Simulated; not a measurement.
# YAu: fixed spin moment, part 4 of 4

Aim: map the energy of YAu against its total spin moment, held by a constraint, beside free and non-magnetic runs and runs in a field. Methods of the runs shown: PAW.

DFT LDA; a database cell (COD).

## Step 11: Total moment held at 1.4 μB, PAW

Contents of input.yaml:

```yaml
crystal:
  lattice:
    - [3.559, 0.0, 0.0]
    - [0.0, 3.559, 0.0]
    - [0.0, 0.0, 3.559]
  atoms:
    - { symbol: "Y", position: [0.5, 0.5, 0.5], spin: 1.4 }
    - { symbol: Au, position: [0.0, 0.0, 0.0] }
magnetization:
  spin_polarized: true
  initial_magnetization: 1.4
  spin_locking: { lock_magnetization: hard }
kpoints:
  mp_grid: { grid: [9, 9, 9] }
scf:
  occupations: { method: fermi_dirac, width: 0.08 }
  lower_state_search: "off"
hamiltonian:
  xc: lda
  pseudopotentials: { kind: paw }
output:
  forces: true
  stress: true
  eigenvalues: true
  write_density: true
  write_potential: true
  elf: true
  volumetric_format: npy
```

Command:

```console
dft run input.yaml --threads 1 --pin off --max-ram 3072MiB --backend cpu --events-out ev --progress --plain --runs-dir out
```

Standard output:

```text
Warning: output.stress: scf.convergence.dr2_threshold = 1e-7 eV (the SCF's general default) is looser than the 2e-10 eV advised for a printed stress (1e-10 eV for each atom of the cell: 2). What an SCF threshold leaves in a stress goes as its square root, and in the free energy as the threshold itself, and one threshold admits the most on a small cell: of the crystals measured, under no hybrid functional and no lock of the moments, on runs that ended without the residual-converged pass, on stresses that held no estimate of that error, the worst erred by over 100 MPa in a component at 1e-7 eV an atom and by under 5 at 1e-10. Set scf.convergence.dr2_threshold to 2e-10 eV or tighter. The threshold is an SCF's pass mark: one that does not reach it within its budget of iterations ends unconverged, or closes short of it on a stop that the run arms, and scf.convergence.dr2_threshold's page says what that costs each kind of run
Engine: dft
Pseudopotentials: kind: paw
Pseudopotential: Y, paw, valence charge 11, recommended cutoff 420 eV (normal)
Pseudopotential: Au, paw, valence charge 19, recommended cutoff 420 eV (normal)
Functional definition: SPW92
  exchange = slater_x
  correlation = pw_c
Crystal: 2 atoms, lattice volume = 45.080 Å³
Basis set: ecut = 420 eV, 895 PW (Γ)
Bands: 20, of which v1, the nominal top of the filled ones, is band 15 counted from 1 (14 counted from 0)
Symmetry: 48 space group operations
Space group: Pm-3m (ITA 221), of the structure as read, at distance tolerance 3.6e-5 Å
Magnetic group: BNS 221.92 (UNI 1594), of the structure as read, at distance tolerance 3.6e-5 Å
k-points: 35 of 729
Non-local potential: Y, projectors of the file, l = 0: 3, l = 1: 2, l = 2: 2, l = 3: 1
Non-local potential: Au, projectors of the file, l = 0: 3, l = 1: 2, l = 2: 2, l = 3: 1
PAW form: soft (Blöchl's): semilocal exchange-correlation on the pseudo side does not see the compensation charge
PAW frozen core: Y, regenerated for the run's functional, and the local potential with it (the file was generated under x = pbe(κ = 0.804, μ = 0.2195149727645171), c = pbe(β = 0.06672455060314922))
PAW frozen core: Au, regenerated for the run's functional, and the local potential with it (the file was generated under x = pbe(κ = 0.804, μ = 0.2195149727645171), c = pbe(β = 0.06672455060314922))
PAW one-centre angular grid: Y, 590 points (default); XC on 64 Gauss nodes
PAW one-centre angular grid: Au, 590 points (default); XC on 64 Gauss nodes
Initial density: superposition of atomic densities (chi_scale 0.1, normalization cell, long waves kept (reshape's long-wave potential 0.00 eV rms))
Starting moments: Σ|m| = 1.4 μB on 1 of 2 sites
Initial wavefunctions: pseudopotential atomic-orbital guess
Functional: x = slater, c = lda
SCF iter   1: F=—  HF=-16619.764175 eV  |F-HF|=—  |Δ(HF+E_count)|=         —  Δρ=1.62e-1 (↑1.18e-1 ↓1.62e-1)  dr2=6.69e1  dr2_m=4.76e-1  M=1.400 μB ∫|m|=1.400 μB  β_m=0.30  ethr=3.10e-3  ⟨swp⟩=4.8  Hψ=5577  notcnv=0
preconditioner: auto → Kerker (q_TF=auto, 2.549 Å⁻¹)  [metal: Δε(μ)=0.030 eV  Ē_g=4.772 eV  σ=0.080 eV  W_gap=0.09  n_scr=18 (ndim 8)  ℏωp=20.7 eV  f_vac=0.000  D(μ)=3.84/eV (n_scr^D=32)]
spin=Collinear: Kerker preconditioning applied to the charge; magnetization (m = ρ↑ − ρ↓) channel mixes plain (no charge-response kernel on spin).
SCF iter   2: F=—  HF=-16612.156033 eV  |F-HF|=—  |Δ(HF+E_count)|=    7.61e0  Δρ=4.10e-2 (↑2.86e-2 ↓4.10e-2)  dr2=2.69e0  dr2_m=1.93e-1  M=1.400 μB ∫|m|=1.400 μB  β_m=0.33  ethr=3.10e-3  ⟨swp⟩=3.0  Hψ=3581  notcnv=0
SCF iter   3: F=—  HF=-16611.784214 eV  |F-HF|=—  |Δ(HF+E_count)|=   3.72e-1  Δρ=2.16e-2 (↑1.59e-2 ↓2.16e-2)  dr2=4.53e-1  dr2_m=8.07e-2  M=1.400 μB ∫|m|=1.400 μB  β_m=0.65  ethr=3.10e-3  ⟨swp⟩=2.0  Hψ=2310  notcnv=0
SCF iter   4: F=—  HF=-16611.823124 eV  |F-HF|=—  |Δ(HF+E_count)|=   3.89e-2  Δρ=9.45e-3 (↑6.57e-3 ↓9.45e-3)  dr2=1.83e-1  dr2_m=1.39e-3  M=1.400 μB ∫|m|=1.400 μB  β_m=0.79  ethr=1.51e-3  ⟨swp⟩=2.9  Hψ=3007  notcnv=0
SCF iter   5: F=—  HF=-16611.786827 eV  |F-HF|=—  |Δ(HF+E_count)|=   3.63e-2  Δρ=4.23e-3 (↑2.94e-3 ↓4.23e-3)  dr2=4.23e-2  dr2_m=2.20e-4  M=1.400 μB ∫|m|=1.400 μB  β_m=0.89  ethr=6.11e-4  ⟨swp⟩=1.8  Hψ=2086  notcnv=0
SCF iter   6: F=—  HF=-16611.778531 eV  |F-HF|=—  |Δ(HF+E_count)|=   8.30e-3  Δρ=1.59e-3 (↑1.05e-3 ↓1.59e-3)  dr2=6.89e-3  dr2_m=4.02e-5  M=1.400 μB ∫|m|=1.400 μB  β_m=0.95  ethr=1.41e-4  ⟨swp⟩=1.6  Hψ=1675  notcnv=0
SCF iter   7: F=—  HF=-16611.777139 eV  |F-HF|=—  |Δ(HF+E_count)|=   1.39e-3  Δρ=5.99e-4 (↑5.30e-4 ↓5.99e-4)  dr2=1.20e-3  dr2_m=2.63e-6  M=1.400 μB ∫|m|=1.401 μB  β_m=0.97  ethr=2.30e-5  ⟨swp⟩=1.5  Hψ=1473  notcnv=0
SCF iter   8: F=—  HF=-16611.776937 eV  |F-HF|=—  |Δ(HF+E_count)|=   2.02e-4  Δρ=2.96e-4 (↑2.25e-4 ↓2.96e-4)  dr2=2.74e-4  dr2_m=9.53e-7  M=1.400 μB ∫|m|=1.400 μB  β_m=0.99  ethr=4.01e-6  ⟨swp⟩=1.4  Hψ=1463  notcnv=0
SCF iter   9: F=—  HF=-16611.776874 eV  |F-HF|=—  |Δ(HF+E_count)|=   6.24e-5  Δρ=2.24e-5 (↑2.24e-5 ↓1.62e-5)  dr2=1.34e-6  dr2_m=1.48e-8  M=1.400 μB ∫|m|=1.400 μB  β_m=0.99  ethr=9.15e-7  ⟨swp⟩=2.0  Hψ=1896  notcnv=0
SCF iter  10: F=—  HF=-16611.776866 eV  |F-HF|=—  |Δ(HF+E_count)|=   8.47e-6  Δρ=2.97e-6 (↑2.97e-6 ↓1.92e-6)  dr2=1.09e-8  dr2_m=3.78e-10  M=1.400 μB ∫|m|=1.400 μB  β_m=1.00  ethr=3.33e-10  ⟨swp⟩=7.0  Hψ=9636  notcnv=0
SCF iter  11: F=-16611.776866 eV  HF=-16611.776866 eV  |F-HF|=3.64e-12  |Δ(HF+E_count)|=   1.82e-9  Δρ=3.51e-7 (↑3.51e-7 ↓3.30e-7)  dr2=1.09e-10  dr2_m=6.01e-12  M=1.400 μB ∫|m|=1.400 μB  ethr=3.64e-11  ⟨swp⟩=4.9  Hψ=6807  notcnv=0
SCF 1 converged in 11 iterations: F = -16611.776866 eV  dr2 = 1.09e-10
SCF converged after 11 iterations
Stability checked in part: among states of this total moment the steps that led to this state did not find it unstable. No probe was made; neither looks for a lower state of another moment (fixed_total_moment; see scf.lower_state_search)
Magnetization: 1.4000 μB (15.7000 up, 14.3000 down)
Absolute magnetization: 1.4008 μB (∫|ρ↑−ρ↓|, with the PAW one-centre terms)
Spin contamination: 0.0013 ħ² per cell (⟨S²⟩ above its minimum at these occupations)
Per-site moments (μB) at R_I (Å): [(0.48752281064475, 1.271401069978387), (0.2865485577999878, 1.271401069978387)]
Free energy (F): -16611.776866 eV
Harris-Foulkes:  -16611.776866 eV  (|F-HF|=3.64e-12)
Internal energy: -16611.739545 eV  (E = F + TS)
E sigma→0 (E₀):  -16611.758206 eV
Entropy (-TS):   -0.037321 eV (-18.660 meV/atom)
Fermi energy:    14.685475 (↑ 15.370512, ↓ 14.000439) eV
--- Per-component energies (eV) ---
  E_band       = -393.339129
  E_kinetic    = 912.967892
  E_local      = -2792.476006  (includes V_loc(G=0)·N_el)
  E_nonlocal   = 132.284498
  E_hartree    = 1126.382686
  E_xc         = -400.162641
  E_vxc        = -475.841441  (∫ρ·V_xc dr)
  E_paw        = -12146.868616  (= ΣΔE_a)
  E_vpaw       = -423.040664  (= ΣTr[D̂ρ^β])
  E_aug_tail   = 0.001281  (compensation charges beyond the density's cutoff)
  E_ewald      = -3444.720942
  E_core_change = 0.852303  (= ΣΔE_core)
  E_smearing   = -0.037321  (= −TS)
  E_closure    = 0.000000  (closes the sum)
  Σ components = -16611.776866   (vs F -16611.776866, Δ=0.00e0)
--- Forces (eV/Å), atoms counted from 1 ---
  atom   1  Y      0.00000000    -0.00000000    -0.00000000
  atom   2  Au     0.00000000    -0.00000000    -0.00000000
  max |Σ_I F_I| component: 2.63e-29 eV/Å
--- Stress (GPa, compression-positive) ---
       -2.380159      -0.000000      -0.000000
       -0.000000      -2.380159       0.000000
       -0.000000       0.000000      -2.380159
  P = ⅓ Tr σ = -2.3802 GPa (-23.802 kbar)
--- Band table (eV; the first three rows and the last of 70) ---
  k-point 0 ↑: bands = ["-91.5125", "-42.8048", "-42.8048", "-42.8048", "-27.8846", "-7.8241", "-7.8241", "-7.8241", "6.9793", "8.9763", "8.9763", "10.2669", "10.2669", "10.2669", "15.5755", "15.5755", "19.2839", "19.2839", "19.2839", "20.2833"]
  k-point 1 ↑: bands = ["-91.5125", "-42.8058", "-42.8048", "-42.8048", "-27.8813", "-7.8715", "-7.8213", "-7.8213", "7.1845", "9.0245", "9.0838", "10.2459", "10.2459", "10.2857", "15.4680", "15.5631", "18.3380", "18.3380", "19.2174", "19.5410"]
  k-point 2 ↑: bands = ["-91.5124", "-42.8081", "-42.8046", "-42.8046", "-27.8730", "-7.9893", "-7.8142", "-7.8142", "7.7603", "9.1530", "9.3807", "10.1947", "10.1947", "10.3340", "15.1270", "15.1911", "17.2759", "17.2759", "18.7646", "19.0505"]
  k-point 34 ↓: bands = ["-91.4436", "-42.7314", "-42.7314", "-42.7314", "-27.5412", "-7.7651", "-7.7651", "-7.7645", "9.8121", "9.8759", "9.8759", "11.0448", "11.0448", "12.7449", "13.5678", "13.5678", "15.7239", "20.1916", "20.1916", "21.4484"]
```

Run time: 5.2 s. Hardware: 1 thread of Arm Neoverse V1, shared host; peak memory 0.32 GiB.

Result: total moment 1.40 μB; site moments Y1 0.49, Au2 0.29 μB; pressure -2.38 GPa; no gap.

Density in a lattice plane of the grid's cell (edges 3.56 and 3.56 Å, at 0.000 of the third edge), which holds Au.

Ten even steps from '0' (0.09 e/Å³) to '9' (15.16 e/Å³):
```
886531000000000000013568
665321000000000000012356
443210000000000000001234
221100000000000000000112
100000000000000000000000
000000000000000000000000
000000000000000000000000
000000000000000000000000
000000000000000000000000
000000000000000000000000
000000000000000000000000
000000000000000000000000
000000000000000000000000
000000000000000000000000
100000000000000000000000
221100000000000000000112
443210000000000000001234
665321000000000000012356
886531000000000000013568
997532100000000000123579
```
Columns run along the first of these edges and rows up along the second, over one cell in 24 and 20 even steps from the bottom left corner. Atoms in the plane (fractional): Au at (0.00, 0.00).

ELF in the same plane.

Ten even steps from ' ' (0.16) to '@' (0.81):
```
@@%%##**++++==::::::..........::::::==++++**##%%
####****++==--::::::..........::::::--==++****##
****++++==----::::::::......::::::::----==++++**
++++====----::::::::::......::::::::::----====++
====----::::::::::::::......::::::::::::::----==
::::::::::::::::::::..........::::::::::::::::::
::::::::::::::::::......  ......::::::::::::::::
......::::::::::....          ....::::::::::....
..................              ................
..................              ................
..................              ................
......::::::::::....          ....::::::::::....
::::::::::::::::::......  ......::::::::::::::::
::::::::::::::::::::..........::::::::::::::::::
====----::::::::::::::......::::::::::::::----==
++++====----::::::::::......::::::::::----====++
****++++==----::::::::......::::::::----==++++**
####****++==--::::::..........::::::--==++****##
@@%%##**++++==::::::..........::::::==++++**##%%
@@@@%%##**++==--::..............::--==++**##%%@@
```
Columns run along the first of these edges and rows up along the second, over one cell in 24 and 20 even steps from the bottom left corner. Atoms in the plane (fractional): Au at (0.00, 0.00).

Both are smooth fields of the valence electrons: close to the nuclei they are not physical.

Spin density (up less down) in a lattice plane of the grid's cell (edges 3.56 and 3.56 Å, at 0.000 of the third edge), which holds Au.

Values in e/Å³, 12 rows by 12 columns:
```
0.09 0.05 0.04 0.03 0.02 0.02 0.02 0.02 0.02 0.03 0.04 0.05
0.09 0.04 0.01 0.02 0.02 0.02 0.02 0.02 0.02 0.02 0.01 0.04
0.04 0.03 0.02 0.03 0.03 0.03 0.03 0.03 0.03 0.03 0.02 0.03
0.02 0.02 0.02 0.03 0.03 0.03 0.03 0.03 0.03 0.03 0.02 0.02
0.02 0.02 0.02 0.03 0.03 0.04 0.04 0.04 0.03 0.03 0.02 0.02
0.02 0.02 0.02 0.03 0.03 0.04 0.04 0.04 0.03 0.03 0.02 0.02
0.02 0.02 0.02 0.03 0.03 0.04 0.04 0.04 0.03 0.03 0.02 0.02
0.02 0.02 0.02 0.03 0.03 0.03 0.03 0.03 0.03 0.03 0.02 0.02
0.04 0.03 0.02 0.03 0.03 0.03 0.03 0.03 0.03 0.03 0.02 0.03
0.09 0.04 0.01 0.02 0.02 0.02 0.02 0.02 0.02 0.02 0.01 0.04
0.09 0.05 0.04 0.03 0.02 0.02 0.02 0.02 0.02 0.03 0.04 0.05
0.07 0.09 0.09 0.04 0.02 0.02 0.02 0.02 0.02 0.04 0.09 0.09
```
Columns run along the first of these edges and rows up along the second, over one cell in 12 and 12 even steps from the bottom left corner. Atoms in the plane (fractional): Au at (0.00, 0.00).

## Step 12: Field of 500 T on the spins, PAW

Contents of input.yaml:

```yaml
crystal:
  lattice:
    - [3.559, 0.0, 0.0]
    - [0.0, 3.559, 0.0]
    - [0.0, 0.0, 3.559]
  atoms:
    - { symbol: "Y", position: [0.5, 0.5, 0.5], spin: 0.05 }
    - { symbol: Au, position: [0.0, 0.0, 0.0] }
magnetization:
  spin_polarized: true
  magnetic_field: 500
kpoints:
  mp_grid: { grid: [9, 9, 9] }
scf:
  occupations: { method: fermi_dirac, width: 0.08 }
  convergence: { dr2_threshold: 1.0e-10 }
  lower_state_search: "off"
hamiltonian:
  xc: lda
  pseudopotentials: { kind: paw }
output:
  forces: true
  stress: true
  eigenvalues: true
```

Command:

```console
dft run input.yaml --threads 1 --pin off --max-ram 3072MiB --backend cpu --events-out ev --progress --plain --runs-dir out
```

Standard output, cut to the lines that bear on the results:

```text
[...]
Pseudopotentials: kind: paw
Pseudopotential: Y, paw, valence charge 11, recommended cutoff 420 eV (normal)
Pseudopotential: Au, paw, valence charge 19, recommended cutoff 420 eV (normal)
Functional definition: SPW92
[...]
Crystal: 2 atoms, lattice volume = 45.080 Å³
Basis set: ecut = 420 eV, 895 PW (Γ)
Bands: 20, of which v1, the nominal top of the filled ones, is band 15 counted from 1 (14 counted from 0)
[...]
--- Stress (GPa, compression-positive) ---
       -3.582124       0.000000      -0.000000
        0.000000      -3.582124       0.000000
        0.000000       0.000000      -3.582124
  P = ⅓ Tr σ = -3.5821 GPa (-35.821 kbar)
--- Band table (eV; the first three rows and the last of 70) ---
  k-point 0 ↑: bands = ["-91.4511", "-42.7317", "-42.7317", "-42.7317", "-28.0433", "-7.9382", "-7.9382", "-7.9382", "7.2102", "9.1425", "9.1425", "10.3819", "10.3819", "10.3819", "15.7042", "15.7042", "19.2898", "19.2898", "19.2898", "20.4947"]
[...]
```

It took 4.3 s on 1 thread of Arm Neoverse V1, shared host; peak memory 0.31 GiB.

Read from it: total moment 0.05 μB; site moments Y1 0.02, Au2 0.01 μB; pressure -3.58 GPa; no gap.

## Step 13: Field of 1000 T on the spins, PAW

input.yaml, as its differences from that of step 12:

```diff
@@ -10,3 +10,3 @@
   spin_polarized: true
-  magnetic_field: 500
+  magnetic_field: 1000
 kpoints:
```

Command:

```console
dft run input.yaml --threads 1 --pin off --max-ram 3072MiB --backend cpu --events-out ev --progress --plain --runs-dir out
```

Standard output, cut to the lines that bear on the results:

```text
[...]
Pseudopotentials: kind: paw
Pseudopotential: Y, paw, valence charge 11, recommended cutoff 420 eV (normal)
Pseudopotential: Au, paw, valence charge 19, recommended cutoff 420 eV (normal)
Functional definition: SPW92
[...]
Crystal: 2 atoms, lattice volume = 45.080 Å³
Basis set: ecut = 420 eV, 895 PW (Γ)
Bands: 20, of which v1, the nominal top of the filled ones, is band 15 counted from 1 (14 counted from 0)
[...]
--- Stress (GPa, compression-positive) ---
       -3.582362       0.000000       0.000000
       -0.000000      -3.582362       0.000000
       -0.000000       0.000000      -3.582362
  P = ⅓ Tr σ = -3.5824 GPa (-35.824 kbar)
--- Band table (eV; the first three rows and the last of 70) ---
  k-point 0 ↑: bands = ["-91.4823", "-42.7630", "-42.7630", "-42.7630", "-28.0755", "-7.9714", "-7.9714", "-7.9714", "7.1724", "9.1081", "9.1081", "10.3494", "10.3494", "10.3494", "15.6677", "15.6677", "19.2543", "19.2543", "19.2543", "20.4569"]
[...]
```

Wall time 4.3 s (1 thread of Arm Neoverse V1, shared host); peak memory 0.31 GiB.

Result: total moment 0.10 μB; site moments Y1 0.03, Au2 0.02 μB; pressure -3.58 GPa; no gap.

## Step 14: All runs together

The reference is each method's run without spin polarisation. Energies of runs in a field hold the field's term.

```
                              run  method  energy from the method's reference (meV/atom)  total moment (μB)  largest site moment (μB)  cycles   time
free moments from the typed start     PAW                                            0.0               0.00                      0.00      12  5.4 s
             no spin polarisation     PAW                                            0.0                  –                         –       6  2.2 s
        total moment held at 0 μB     PAW                                            0.0               0.00                      0.00      10  2.1 s
      total moment held at 0.1 μB     PAW                                            1.5               0.10                      0.03      10  3.6 s
      total moment held at 0.2 μB     PAW                                            6.2               0.20                      0.07      11    4 s
     total moment held at 0.35 μB     PAW                                           19.6               0.35                      0.12      10  4.9 s
      total moment held at 0.5 μB     PAW                                           39.8               0.50                      0.18      10  4.8 s
     total moment held at 0.75 μB     PAW                                           85.8               0.75                      0.27      10  3.6 s
        total moment held at 1 μB     PAW                                          144.2               1.00                      0.35      11  3.9 s
      total moment held at 1.4 μB     PAW                                          261.8               1.40                      0.49      11  5.2 s
      field of 500 T on the spins     PAW                                           -0.4               0.05                      0.02      14  4.3 s
     field of 1000 T on the spins     PAW                                           -1.4               0.10                      0.03      14  4.3 s
```

## Step 15: Results

What follows sums up all 4 parts.

```
               quantity          value
      free moment (PAW)   0.00 μB/cell
gain by magnetism (PAW)   0.0 meV/atom
  moment in 500 T (PAW)  0.049 μB/cell
```

In words: By PAW the moments die away or gain nothing: the crystal is non-magnetic at this level. Among the values held (PAW) the energy is lowest at 0.00 μB (+0.0 meV/atom) and highest at 1.40 μB (+261.8). A field of 500 T moves the moment from 0.000 to 0.049 μB a cell, 0.099 μB per 1000 T if taken as linear, which it needn't be. Spin fluctuations and temperature are left out. The magnetic state is the one reached from the start moments in this cell; it needn't be the ground state. Spin-orbit coupling is left out, though the cell holds Au; in elements this heavy it can shift bands and gaps by tenths of an eV. The k mesh (9×9×9) wasn't tested for convergence.
